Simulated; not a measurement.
# NaLu2Pd2: a trial structure relaxed, part 2 of 3

The task: take a trial cell of NaLu2Pd2 to zero force and stress.

DFT PBE, scalar-relativistic, plane waves, PAW.

## 3. A loose first relaxation

Input file input.yaml:

```yaml
crystal:
  lattice:
    - [3.76589655, 0.0, 0.0]
    - [-1.88294828, 3.26136208, 0.0]
    - [0.0, 0.0, 8.09314917]
  atoms:
    - { symbol: Na, position: [0.66666667, 0.33333333, 0.5] }
    - { symbol: Lu, position: [0.0, 0.0, 0.20769344] }
    - { symbol: Lu, position: [0.0, 0.0, 0.79230656] }
    - { symbol: Pd, position: [0.33333333, 0.66666667, 0.0] }
    - { symbol: Pd, position: [0.66666667, 0.33333333, 0.0] }
basis:
  ecutwfc: 420
kpoints:
  mp_grid: { grid: [6, 6, 2] }
hamiltonian:
  xc: pbe
scf:
  occupations: { method: gaussian, width: 0.1 }
  lower_state_search: "off"
output:
  forces: true
  stress: true
  eigenvalues: true
relax:
  adjacent_minimum: "off"
  f_tol: 0.04
  max_steps: 70
  cell: { stress_tol: 0.4 }
```

Started as:

```console
dft run input.yaml --threads 1 --pin off --max-ram 2560MiB --backend cpu --events-out ev --progress --plain --runs-dir out
```

What it wrote:

```text
Warning: RAYON_NUM_THREADS=1 ignored (pool sized by the plan → 1); use --threads N
Engine: dft, aarch64-unknown-linux-gnu
Pseudopotentials: kind: paw
Pseudopotential: Na, paw, valence charge 9, recommended cutoff 420 eV (normal), Na.paw
Pseudopotential: Lu, paw, valence charge 25, recommended cutoff 420 eV (normal), Lu.paw
Pseudopotential: Pd, paw, valence charge 18, recommended cutoff 420 eV (normal), Pd.paw
Functional definition: PBE
  parameter kappa = 0.804
  parameter beta = 0.06672455060314922
  exchange = pbe_x(kappa = kappa, mu = beta*pi^2/3)
  correlation = pbe_c(beta = beta)
Crystal: 5 atoms, lattice volume = 99.400 Å³
Basis set: ecut = 420 eV, 1983 PW (Γ), exchange–correlation on 54×54×120 points (8 copies of the dense FFT grid, shifted against one another)
Bands: 57, of which v1, the nominal top of the filled ones, is band 48 counted from 1 (47 counted from 0)
Symmetry: 12 space group operations
Space group: P-6m2 (ITA 187), of the structure as read, at distance tolerance 4.6e-5 Å
k-points: 14 of 72 (time reversal used)
Non-local potential: Na, projectors of the file, l = 0: 3, l = 1: 2, l = 2: 1
Non-local potential: Lu, projectors of the file, l = 0: 3, l = 1: 2, l = 2: 2, l = 3: 3
Non-local potential: Pd, projectors of the file, l = 0: 2, l = 1: 2, l = 2: 2, l = 3: 1
PAW form: soft (Blöchl's): semilocal exchange-correlation on the pseudo side does not see the compensation charge
PAW one-centre angular grid: Na, 110 points (default); XC on 64 Gauss nodes
PAW one-centre angular grid: Lu, 590 points (default); XC on 64 Gauss nodes
PAW one-centre angular grid: Pd, 590 points (default); XC on 64 Gauss nodes
Initial density: superposition of atomic densities (neutral atoms: chi_scale 0, normalization atom), corrected by the library's trained network
Initial wavefunctions: pseudopotential atomic-orbital guess
Functional: x = pbe(κ = 0.804, μ = 0.2195149727645171), c = pbe(β = 0.06672455060314922)
SCF iter   1: F=—  HF=-44893.309623 eV  |F-HF|=—  |Δ(HF+E_count)|=         —  Δρ=1.75e-2  dr2=8.72e-1  ethr=1.77e-3  ⟨swp⟩=6.9  Hψ=3587  notcnv=0
preconditioner: auto → Kerker (q_TF=auto, 2.708 Å⁻¹)  [metal: Δε(μ)=0.063 eV  Ē_g=12.595 eV  σ=0.100 eV  W_gap=0.33  n_scr=36 (ndim 8)  ℏωp=31.8 eV  f_vac=0.001  D(μ)=2.39/eV (n_scr^D=22)]
SCF iter   2: F=—  HF=-44893.253977 eV  |F-HF|=—  |Δ(HF+E_count)|=   5.56e-2  Δρ=7.39e-3  dr2=2.19e-1  ethr=9.18e-4  ⟨swp⟩=2.4  Hψ=1382  notcnv=0  defer=24
SCF iter   3: F=—  HF=-44893.235984 eV  |F-HF|=—  |Δ(HF+E_count)|=   1.80e-2  Δρ=2.95e-3  dr2=1.85e-2  ethr=2.31e-4  ⟨swp⟩=3.0  Hψ=1283  notcnv=0  defer=24
SCF iter   4: F=—  HF=-44893.232014 eV  |F-HF|=—  |Δ(HF+E_count)|=   3.97e-3  Δρ=2.12e-3  dr2=7.23e-3  ethr=1.95e-5  ⟨swp⟩=2.6  Hψ=1690  notcnv=0  defer=44
SCF iter   5: F=—  HF=-44893.228427 eV  |F-HF|=—  |Δ(HF+E_count)|=   3.59e-3  Δρ=8.32e-4  dr2=5.66e-4  ethr=7.61e-6  ⟨swp⟩=2.4  Hψ=1476  notcnv=0  defer=44
SCF iter   6: F=—  HF=-44893.228342 eV  |F-HF|=—  |Δ(HF+E_count)|=   8.56e-5  Δρ=3.95e-4  dr2=2.71e-4  ethr=5.96e-7  ⟨swp⟩=2.2  Hψ=1420  notcnv=0  defer=44
SCF iter   7: F=—  HF=-44893.228312 eV  |F-HF|=—  |Δ(HF+E_count)|=   2.97e-5  Δρ=1.58e-4  dr2=3.92e-5  ethr=2.85e-7  ⟨swp⟩=2.1  Hψ=1301  notcnv=0  defer=44
SCF iter   8: F=—  HF=-44893.228302 eV  |F-HF|=—  |Δ(HF+E_count)|=   1.05e-5  Δρ=6.94e-5  dr2=1.63e-5  ethr=4.13e-8  ⟨swp⟩=2.0  Hψ=1372  notcnv=0  defer=44
SCF iter   9: F=—  HF=-44893.228300 eV  |F-HF|=—  |Δ(HF+E_count)|=   1.32e-6  Δρ=2.54e-5  dr2=1.77e-6  ethr=1.71e-8  ⟨swp⟩=1.9  Hψ=938  notcnv=0  defer=44
SCF iter  10: F=—  HF=-44893.228300 eV  |F-HF|=—  |Δ(HF+E_count)|=   3.74e-7  Δρ=1.33e-5  dr2=1.82e-7  ethr=1.86e-9  ⟨swp⟩=2.1  Hψ=1395  notcnv=0  defer=44
SCF iter  11: F=-44893.228300 eV  HF=-44893.228300 eV  |F-HF|=3.70e-8  |Δ(HF+E_count)|=   3.95e-8  Δρ=5.00e-6  dr2=4.51e-8  ethr=1.05e-10  ⟨swp⟩=13.4  Hψ=4755  notcnv=0
SCF 1 converged in 11 iterations: F = -44893.228300 eV  dr2 = 4.51e-8
relax step   1: F+E_penalty+E_count = -44893.22829980 eV  Δ(F+E_penalty+E_count) = +0.000e0 eV  max|allowed force component| = 2.818e0 eV/Å  Δτ_max = 0.0000 Å  P = +46.191 GPa  Ω = 99.400 Å³  (11 SCF iters, dr2 threshold 1.00e-7 eV, accepted)
Crystal: 5 atoms, lattice volume = 111.765 Å³
Basis set: ecut = 420 eV, 2211 PW (Γ), exchange–correlation on 54×54×120 points (8 copies of the dense FFT grid, shifted against one another)
Initial density: handed on by an earlier stage of this run
Initial wavefunctions: those handed on with the density
SCF iter   1: F=—  HF=-44896.997314 eV  |F-HF|=—  |Δ(HF+E_count)|=         —  Δρ=4.17e-2  dr2=6.28e0  ethr=3.10e-3  ⟨swp⟩=10.7  Hψ=4422  notcnv=0
preconditioner: auto → Kerker (q_TF=auto, 2.655 Å⁻¹)  [metal: Δε(μ)=0.009 eV  Ē_g=12.319 eV  σ=0.100 eV  W_gap=0.05  n_scr=36 (ndim 8)  ℏωp=30.0 eV  f_vac=0.001  D(μ)=5.62/eV (n_scr^D=48)]
SCF iter   2: F=—  HF=-44896.251533 eV  |F-HF|=—  |Δ(HF+E_count)|=   7.46e-1  Δρ=1.69e-2  dr2=3.69e-1  ethr=3.10e-3  ⟨swp⟩=3.3  Hψ=1599  notcnv=0  defer=49
SCF iter   3: F=—  HF=-44896.181777 eV  |F-HF|=—  |Δ(HF+E_count)|=   6.98e-2  Δρ=8.48e-3  dr2=2.26e-1  ethr=3.88e-4  ⟨swp⟩=3.0  Hψ=1783  notcnv=0  defer=48
SCF iter   4: F=—  HF=-44896.160542 eV  |F-HF|=—  |Δ(HF+E_count)|=   2.12e-2  Δρ=5.31e-3  dr2=2.65e-2  ethr=2.38e-4  ⟨swp⟩=3.5  Hψ=1993  notcnv=0  defer=48
SCF iter   5: F=—  HF=-44896.145779 eV  |F-HF|=—  |Δ(HF+E_count)|=   1.48e-2  Δρ=1.69e-3  dr2=1.95e-3  ethr=2.79e-5  ⟨swp⟩=3.2  Hψ=1973  notcnv=0  defer=46
SCF iter   6: F=—  HF=-44896.145282 eV  |F-HF|=—  |Δ(HF+E_count)|=   4.97e-4  Δρ=1.22e-3  dr2=6.37e-3  ethr=2.05e-6  ⟨swp⟩=3.1  Hψ=2061  notcnv=0  defer=46
SCF iter   7: F=—  HF=-44896.144829 eV  |F-HF|=—  |Δ(HF+E_count)|=   4.53e-4  Δρ=5.30e-4  dr2=4.66e-4  ethr=2.05e-6  ⟨swp⟩=2.2  Hψ=1339  notcnv=0  defer=46
SCF iter   8: F=—  HF=-44896.144772 eV  |F-HF|=—  |Δ(HF+E_count)|=   5.76e-5  Δρ=4.54e-4  dr2=3.46e-4  ethr=4.90e-7  ⟨swp⟩=2.7  Hψ=1541  notcnv=0  defer=46
SCF iter   9: F=—  HF=-44896.144751 eV  |F-HF|=—  |Δ(HF+E_count)|=   2.04e-5  Δρ=2.76e-4  dr2=1.08e-4  ethr=3.64e-7  ⟨swp⟩=1.5  Hψ=1047  notcnv=0  defer=46
SCF iter  10: F=—  HF=-44896.144743 eV  |F-HF|=—  |Δ(HF+E_count)|=   8.34e-6  Δρ=4.30e-5  dr2=2.40e-6  ethr=1.14e-7  ⟨swp⟩=2.0  Hψ=1200  notcnv=0  defer=46
SCF iter  11: F=-44896.144742 eV  HF=-44896.144742 eV  |F-HF|=2.83e-7  |Δ(HF+E_count)|=   3.95e-7  Δρ=1.11e-5  dr2=1.43e-7  ethr=5.26e-10  ⟨swp⟩=16.1  Hψ=5721  notcnv=0
SCF 2 converged in 11 iterations: F = -44896.144742 eV  dr2 = 1.43e-7
relax step   2: F+E_penalty+E_count = -44896.14474221 eV  Δ(F+E_penalty+E_count) = -2.916e0 eV  max|allowed force component| = 1.391e-1 eV/Å  Δτ_max = 0.0807 Å  P = +20.025 GPa  Ω = 111.765 Å³  energy of the carried Pulay correction = -5.834e-3 eV  (11 SCF iters, dr2 threshold 5.00e-7 eV, accepted)
Crystal: 5 atoms, lattice volume = 123.725 Å³
Basis set: ecut = 420 eV, 2391 PW (Γ), exchange–correlation on 54×54×120 points (8 copies of the dense FFT grid, shifted against one another)
SCF iter   1: F=—  HF=-44898.774893 eV  |F-HF|=—  |Δ(HF+E_count)|=         —  Δρ=4.20e-2  dr2=1.10e1  ethr=3.10e-3  ⟨swp⟩=10.6  Hψ=4276  notcnv=0
preconditioner: auto → LDOS  [metal: Δε(μ)=0.083 eV  Ē_g=12.281 eV  σ=0.100 eV  W_gap=0.38  n_scr=36 (ndim 8)  ℏωp=28.5 eV  f_vac=0.016  D(μ)=3.04/eV (n_scr^D=22)  β→1.0]
SCF iter   2: F=—  HF=-44897.820717 eV  |F-HF|=—  |Δ(HF+E_count)|=   9.54e-1  Δρ=3.98e-2  dr2=4.33e0  ethr=3.10e-3  ⟨swp⟩=4.8  Hψ=2329  notcnv=0  defer=44
SCF iter   3: F=—  HF=-44897.447014 eV  |F-HF|=—  |Δ(HF+E_count)|=   3.74e-1  Δρ=9.82e-3  dr2=1.53e-1  ethr=3.10e-3  ⟨swp⟩=3.1  Hψ=1223  notcnv=0  defer=44
SCF iter   4: F=—  HF=-44897.543901 eV  |F-HF|=—  |Δ(HF+E_count)|=   9.69e-2  Δρ=2.29e-2  dr2=1.07e0  ethr=1.61e-4  ⟨swp⟩=3.0  Hψ=2138  notcnv=0  defer=44
SCF iter   5: F=—  HF=-44897.448556 eV  |F-HF|=—  |Δ(HF+E_count)|=   9.53e-2  Δρ=3.04e-3  dr2=1.45e-2  ethr=1.61e-4  ⟨swp⟩=3.2  Hψ=1968  notcnv=0  defer=45
SCF iter   6: F=—  HF=-44897.448105 eV  |F-HF|=—  |Δ(HF+E_count)|=   4.51e-4  Δρ=2.31e-3  dr2=5.33e-3  ethr=1.53e-5  ⟨swp⟩=3.0  Hψ=2145  notcnv=0  defer=45
SCF iter   7: F=—  HF=-44897.446404 eV  |F-HF|=—  |Δ(HF+E_count)|=   1.70e-3  Δρ=1.40e-3  dr2=1.32e-3  ethr=5.61e-6  ⟨swp⟩=3.1  Hψ=1765  notcnv=0  defer=45
SCF iter   8: F=—  HF=-44897.445818 eV  |F-HF|=—  |Δ(HF+E_count)|=   5.86e-4  Δρ=5.73e-4  dr2=2.38e-4  ethr=1.39e-6  ⟨swp⟩=3.4  Hψ=2140  notcnv=0  defer=43
SCF iter   9: F=—  HF=-44897.445749 eV  |F-HF|=—  |Δ(HF+E_count)|=   6.86e-5  Δρ=2.34e-4  dr2=9.99e-5  ethr=2.51e-7  ⟨swp⟩=3.0  Hψ=1968  notcnv=0  defer=43
SCF iter  10: F=—  HF=-44897.445731 eV  |F-HF|=—  |Δ(HF+E_count)|=   1.79e-5  Δρ=1.08e-4  dr2=1.29e-5  ethr=1.05e-7  ⟨swp⟩=1.5  Hψ=893  notcnv=0  defer=43
SCF iter  11: F=—  HF=-44897.445730 eV  |F-HF|=—  |Δ(HF+E_count)|=   1.04e-6  Δρ=2.08e-5  dr2=8.54e-7  ethr=1.36e-8  ⟨swp⟩=2.7  Hψ=1490  notcnv=0  defer=43
SCF iter  12: F=-44897.445730 eV  HF=-44897.445730 eV  |F-HF|=1.26e-7  |Δ(HF+E_count)|=   1.27e-7  Δρ=8.98e-6  dr2=1.28e-7  ethr=5.26e-10  ⟨swp⟩=14.9  Hψ=4946  notcnv=0
SCF 3 converged in 12 iterations: F = -44897.445730 eV  dr2 = 1.28e-7
relax step   3: F+E_penalty+E_count = -44897.44572966 eV  Δ(F+E_penalty+E_count) = -1.301e0 eV  max|allowed force component| = 3.567e-1 eV/Å  Δτ_max = 0.0726 Å  P = +8.791 GPa  Ω = 123.725 Å³  energy of the carried Pulay correction = -1.087e-2 eV  (12 SCF iters, dr2 threshold 5.00e-7 eV, accepted)
[... from here on, the SCF cycles and remarks between the steps are left out ...]
relax step   4: F+E_penalty+E_count = -44898.04770148 eV  Δ(F+E_penalty+E_count) = -6.020e-1 eV  max|allowed force component| = 1.371e-1 eV/Å  Δτ_max = 0.1076 Å  P = +2.405 GPa  Ω = 134.014 Å³  energy of the carried Pulay correction = -1.479e-2 eV  (11 SCF iters, dr2 threshold 5.00e-7 eV, accepted)
relax step   5: F+E_penalty+E_count = -44898.09746403 eV  Δ(F+E_penalty+E_count) = -4.976e-2 eV  max|allowed force component| = 9.440e-2 eV/Å  Δτ_max = 0.0500 Å  P = +0.223 GPa  Ω = 138.565 Å³  energy of the carried Pulay correction = -1.642e-2 eV  (10 SCF iters, dr2 threshold 5.00e-7 eV, accepted)
relax step   6: F+E_penalty+E_count = -44898.09951240 eV  Δ(F+E_penalty+E_count) = -2.048e-3 eV  max|allowed force component| = 1.660e-3 eV/Å  Δτ_max = 0.0048 Å  P = +0.089 GPa  Ω = 138.888 Å³  energy of the carried Pulay correction = -1.653e-2 eV  (8 SCF iters, dr2 threshold 5.00e-7 eV, accepted)
relax step   7: F+E_penalty+E_count = -44898.22921476 eV  Δ(F+E_penalty+E_count) = -1.297e-1 eV  max|allowed force component| = 2.288e-3 eV/Å  Δτ_max = 0.0000 Å  P = +1.729 GPa  Ω = 138.888 Å³  stress off target by 2.20e0 GPa  SCF on the basis re-selected at this cell (its energy is not comparable with the rows above)  (9 SCF iters)
relax step   8: F+E_penalty+E_count = -44898.25416651 eV  Δ(F+E_penalty+E_count) = -2.495e-2 eV  max|allowed force component| = 3.009e-2 eV/Å  Δτ_max = 0.0209 Å  P = +0.557 GPa  Ω = 142.469 Å³  energy of the carried Pulay correction = -9.627e-4 eV  (8 SCF iters, dr2 threshold 5.00e-7 eV, accepted)
relax step   9: F+E_penalty+E_count = -44898.25869363 eV  Δ(F+E_penalty+E_count) = -4.527e-3 eV  max|allowed force component| = 3.067e-2 eV/Å  Δτ_max = 0.0201 Å  P = -0.016 GPa  Ω = 145.102 Å³  energy of the carried Pulay correction = -1.790e-3 eV  (8 SCF iters, dr2 threshold 5.00e-7 eV, accepted)
relax step  10: F+E_penalty+E_count = -44898.25929126 eV  Δ(F+E_penalty+E_count) = -5.976e-4 eV  max|allowed force component| = 1.643e-2 eV/Å  Δτ_max = 0.0117 Å  P = -0.070 GPa  Ω = 146.135 Å³  energy of the carried Pulay correction = -2.145e-3 eV  (9 SCF iters, accepted)
iter 1 solved again at ethr=1.76e-7 eV; its pass at ethr=3.10e-3 eV (dr2=1.67e-4 eV) is discarded
SCF iter   1: F=—  HF=-44898.259678 eV  |F-HF|=—  |Δ(HF+E_count)|=         —  Δρ=2.97e-4  dr2=3.95e-6  ethr=1.76e-7  ⟨swp⟩=5.1  Hψ=6266  notcnv=0
preconditioner: auto → LDOS  [metal: Δε(μ)=0.064 eV  Ē_g=11.857 eV  σ=0.100 eV  W_gap=0.34  n_scr=36 (ndim 8)  ℏωp=26.2 eV  f_vac=0.137  D(μ)=3.32/eV (n_scr^D=22)  β→1.0]
SCF iter   2: F=—  HF=-44898.261081 eV  |F-HF|=—  |Δ(HF+E_count)|=   1.40e-3  Δρ=5.10e-5  dr2=2.70e-6  ethr=4.16e-9  ⟨swp⟩=3.0  Hψ=2054  notcnv=0
SCF iter   3: F=—  HF=-44898.261077 eV  |F-HF|=—  |Δ(HF+E_count)|=   4.06e-6  Δρ=3.39e-5  dr2=1.24e-6  ethr=2.85e-9  ⟨swp⟩=3.0  Hψ=1666  notcnv=0
SCF iter   4: F=—  HF=-44898.261076 eV  |F-HF|=—  |Δ(HF+E_count)|=   1.11e-6  Δρ=7.08e-6  dr2=7.62e-8  ethr=1.31e-9  ⟨swp⟩=2.7  Hψ=1646  notcnv=0
SCF iter   5: F=—  HF=-44898.261076 eV  |F-HF|=—  |Δ(HF+E_count)|=   2.01e-8  Δρ=4.55e-6  dr2=3.57e-8  ethr=8.03e-11  ⟨swp⟩=2.3  Hψ=1590  notcnv=0
SCF iter   6: F=-44898.261076 eV  HF=-44898.261076 eV  |F-HF|=5.53e-10  |Δ(HF+E_count)|=   4.93e-9  Δρ=9.16e-7  dr2=2.32e-9  ethr=3.37e-12  ⟨swp⟩=6.5  Hψ=5048  notcnv=0
SCF 11 converged in 6 iterations: F = -44898.261076 eV  dr2 = 2.32e-9
relax step  11: F+E_penalty+E_count = -44898.26107609 eV  Δ(F+E_penalty+E_count) = -1.785e-3 eV  max|allowed force component| = 1.653e-2 eV/Å  Δτ_max = 0.0000 Å  P = -0.087 GPa  Ω = 146.135 Å³  stress off target by 1.40e-1 GPa  SCF on the basis re-selected at this cell (its energy is not comparable with the rows above)  (6 SCF iters)
basis re-selected at this cell: Δ(F+E_penalty+E_count) = -1.785e-3 eV, ΔP = -0.018 GPa vs the last step (what re-selecting the basis moved, of the pressure what is left beyond the Pulay correction that the steps carried, after the strain that the cell walked since its last selection, with what the two solves' SCF thresholds leave and, on support functions, any second-order correction that the steps lacked; it is no measure of the basis error at this ecutwfc). This SCF's stress stands 1.40e-1 GPa from its target on what of the cell is left free (relax.cell.stress_tol is 4.00e-1 GPa) and its largest allowed force component is 1.65e-2 eV/Å (relax.f_tol is 4.00e-2 eV/Å): within both
SCF converged after 6 iterations
Free energy (F): -44898.261076 eV
Harris-Foulkes:  -44898.261076 eV  (|F-HF|=5.53e-10)
Internal energy: -44898.244470 eV  (E = F + TS)
E sigma→0 (E₀):  -44898.252773 eV
Entropy (-TS):   -0.016606 eV (-3.321 meV/atom)
Fermi energy:    9.821479 eV
--- Per-component energies (eV) ---
  E_band       = -1065.620984
  E_kinetic    = 1980.720611
  E_local      = -28594.439229  (includes V_loc(G=0)·N_el)
  E_nonlocal   = 1701.453493
  E_hartree    = 12413.715715
  E_xc         = -810.677287
  E_vxc        = -987.125789  (∫ρ·V_xc dr)
  E_paw        = -22511.960655  (= ΣΔE_a)
  E_vpaw       = 6.337173  (= ΣTr[D̂ρ^β])
  E_aug_tail   = 0.000433  (compensation charges beyond the density's cutoff)
  E_ewald      = -9077.057551
  E_smearing   = -0.016606  (= −TS)
  E_closure    = -0.000000  (closes the sum)
  Σ components = -44898.261076   (vs F -44898.261076, Δ=0.00e0)
--- Forces (eV/Å), atoms counted from 1 ---
  atom   1  Na     0.00000000     0.00000000    -0.00000000
  atom   2  Lu    -0.00000000     0.00000000    -0.01652582
  atom   3  Lu    -0.00000000     0.00000000     0.01652582
  atom   4  Pd    -0.00000000     0.00000000    -0.00000000
  atom   5  Pd     0.00000000    -0.00000000     0.00000000
  max |Σ_I F_I| component: 3.99e-17 eV/Å
--- Stress (GPa, compression-positive) ---
       -0.139552       0.000000      -0.000000
        0.000000      -0.139552      -0.000000
       -0.000000      -0.000000       0.016737
  P = ⅓ Tr σ = -0.0875 GPa (-0.875 kbar)
--- Band table (eV; the first three rows and the last of 14) ---
  k-point 0: bands = ["-74.8052", "-74.7226", "-47.2684", "-47.2518", "-42.9952", "-40.6738", "-40.6738", "-40.5009", "-40.4148", "-40.3699", "-40.3699", "-18.1332", "-17.8941", "-17.8941", "-17.8592", "-17.8592", "-17.8176", "-14.9248", "-14.9117", "-14.9117", "3.5104", "3.9810", "3.9810", "3.9852", "4.0160", "4.0160", "4.0185", "4.0185", "4.0252", "4.0277", "4.0348", "4.0348", "4.0374", "4.0515", "4.0532", "5.6982", "5.8692", "5.8692", "6.0502", "6.0502", "6.5438", "6.5438", "6.7798", "7.7197", "7.7197", "7.8931", "7.9698", "10.7520", "10.7520", "11.1016", "11.7742", "12.5612", "12.5612", "12.9139", "12.9139", "13.3818", "13.3818"]
  k-point 1: bands = ["-74.8052", "-74.7226", "-47.2684", "-47.2518", "-42.9952", "-40.6738", "-40.6738", "-40.5009", "-40.4148", "-40.3698", "-40.3698", "-18.1328", "-17.8941", "-17.8941", "-17.8593", "-17.8593", "-17.8180", "-14.9249", "-14.9117", "-14.9117", "3.5638", "3.9813", "3.9813", "3.9869", "4.0160", "4.0160", "4.0186", "4.0186", "4.0243", "4.0278", "4.0344", "4.0344", "4.0374", "4.0515", "4.0532", "5.7885", "5.8689", "5.8689", "6.0513", "6.0513", "6.1571", "6.5439", "6.5439", "7.7194", "7.7194", "7.8941", "9.1392", "10.5350", "10.7695", "10.7695", "11.2403", "12.7250", "12.7250", "12.8530", "12.8530", "13.1002", "13.1002"]
  k-point 2: bands = ["-74.8019", "-74.7259", "-47.2684", "-47.2516", "-42.9952", "-40.6800", "-40.6591", "-40.4979", "-40.4180", "-40.3848", "-40.3636", "-18.1316", "-17.9005", "-17.8951", "-17.8640", "-17.8609", "-17.8174", "-14.9247", "-14.9127", "-14.9120", "3.8224", "3.9751", "3.9810", "4.0100", "4.0148", "4.0178", "4.0189", "4.0192", "4.0240", "4.0310", "4.0331", "4.0344", "4.0392", "4.0461", "4.0495", "5.5072", "5.8203", "5.8812", "5.9159", "5.9538", "6.7166", "6.8767", "6.9811", "7.7529", "7.7676", "8.1721", "8.2190", "10.3966", "10.7868", "10.9757", "11.7866", "12.2623", "12.2637", "12.2968", "12.8594", "13.2004", "13.5058"]
  k-point 13: bands = ["-74.7866", "-74.7413", "-47.2684", "-47.2511", "-42.9951", "-40.7079", "-40.5414", "-40.5039", "-40.4844", "-40.4320", "-40.3344", "-18.1257", "-17.9106", "-17.9103", "-17.8737", "-17.8736", "-17.8177", "-14.9244", "-14.9145", "-14.9144", "3.9809", "3.9828", "3.9829", "3.9938", "3.9939", "4.0002", "4.0163", "4.0289", "4.0289", "4.0348", "4.0351", "4.0374", "4.0396", "4.0437", "4.7016", "5.5102", "5.7128", "5.7163", "6.6676", "6.6924", "6.9710", "7.0382", "7.9628", "7.9645", "8.2493", "8.2594", "9.2153", "9.4817", "9.6777", "9.8073", "11.1314", "11.3243", "11.6843", "11.8755", "11.9755", "13.4030", "13.5666"]
--- Relaxed structure (9 steps of the walk, 9 accepted, 2 SCFs on fresh bases) ---
  F+E_penalty+E_count = -44898.26107609 eV   max|allowed force component| = 1.653e-2 eV/Å   (the final SCF, on the basis selected at the relaxed cell)
  cell:  # Å, volume = 146.1347 Å³
    - [4.441967855423468, 3.4049945022556786e-9, 1.2618441901873348e-26]
    - [-2.2209839306605454, 3.846857003888109, 1.4255924545360423e-17]
    - [-1.1216097951749327e-33, 3.537642283103805e-17, 8.55208423608149]
  atoms:
    - { symbol: Na, position: [0.6666666666666667, 0.33333333333333337, 0.5] }
    - { symbol: Lu, position: [-5.237059717730612e-17, 1.3682595016050246e-17, 0.1832935800268862] }
    - { symbol: Lu, position: [-5.125021848194787e-17, 1.5923352403791678e-17, 0.8167064199731139] }
    - { symbol: Pd, position: [0.33333333333333326, 0.6666666666666667, 0.0] }
    - { symbol: Pd, position: [0.6666666666666667, 0.33333333333333337, 1.925929944387236e-34] }
```

Run time: 2.3 min. Hardware: 1 thread of Arm Neoverse V2, shared host; peak memory 0.41 GiB.

The steps of the relaxation:

| step | E - E(step 1) (eV/cell) | largest force component (eV/Å) | pressure (GPa) | volume (Å³) |
| --- | --- | --- | --- | --- |
| 1 | 0.0000 | 2.8181 | 46.19 | 99.40 |
| 2 | -2.9164 | 0.1391 | 20.02 | 111.76 |
| 3 | -4.2174 | 0.3567 | 8.79 | 123.73 |
| 4 | -4.8194 | 0.1371 | 2.41 | 134.01 |
| 5 | -4.8692 | 0.0944 | 0.22 | 138.57 |
| 6 | -4.8712 | 0.0017 | 0.09 | 138.89 |
| 7 | -5.0009 | 0.0023 | 1.73 | 138.89 |
| 8 | -5.0259 | 0.0301 | 0.56 | 142.47 |
| 9 | -5.0304 | 0.0307 | -0.02 | 145.10 |
| 10 | -5.0310 | 0.0164 | -0.07 | 146.13 |
| 11 | -5.0328 | 0.0165 | -0.09 | 146.13 |

Step 1 is the start. Steps 7, 11 each repeat the geometry before them on a plane-wave basis chosen anew, so the energy can jump there without any move.

|  | before | after | change |
| --- | --- | --- | --- |
| a (Å) | 3.766 | 4.442 | +18.0 % |
| b (Å) | 3.766 | 4.442 | +18.0 % |
| c (Å) | 8.093 | 8.552 | +5.7 % |
| volume (Å³/atom) | 19.88 | 29.23 | +47.0 % |
| shortest distance (Å) | 2.174 | 2.565 | +18.0 % |
| space group (0.01 Å) | P-6m2 | P-6m2 | same |

Forces and stress were held to the start's 12 operations: a distortion of lower symmetry was not tested.

(Continued in part 3 of 3.)
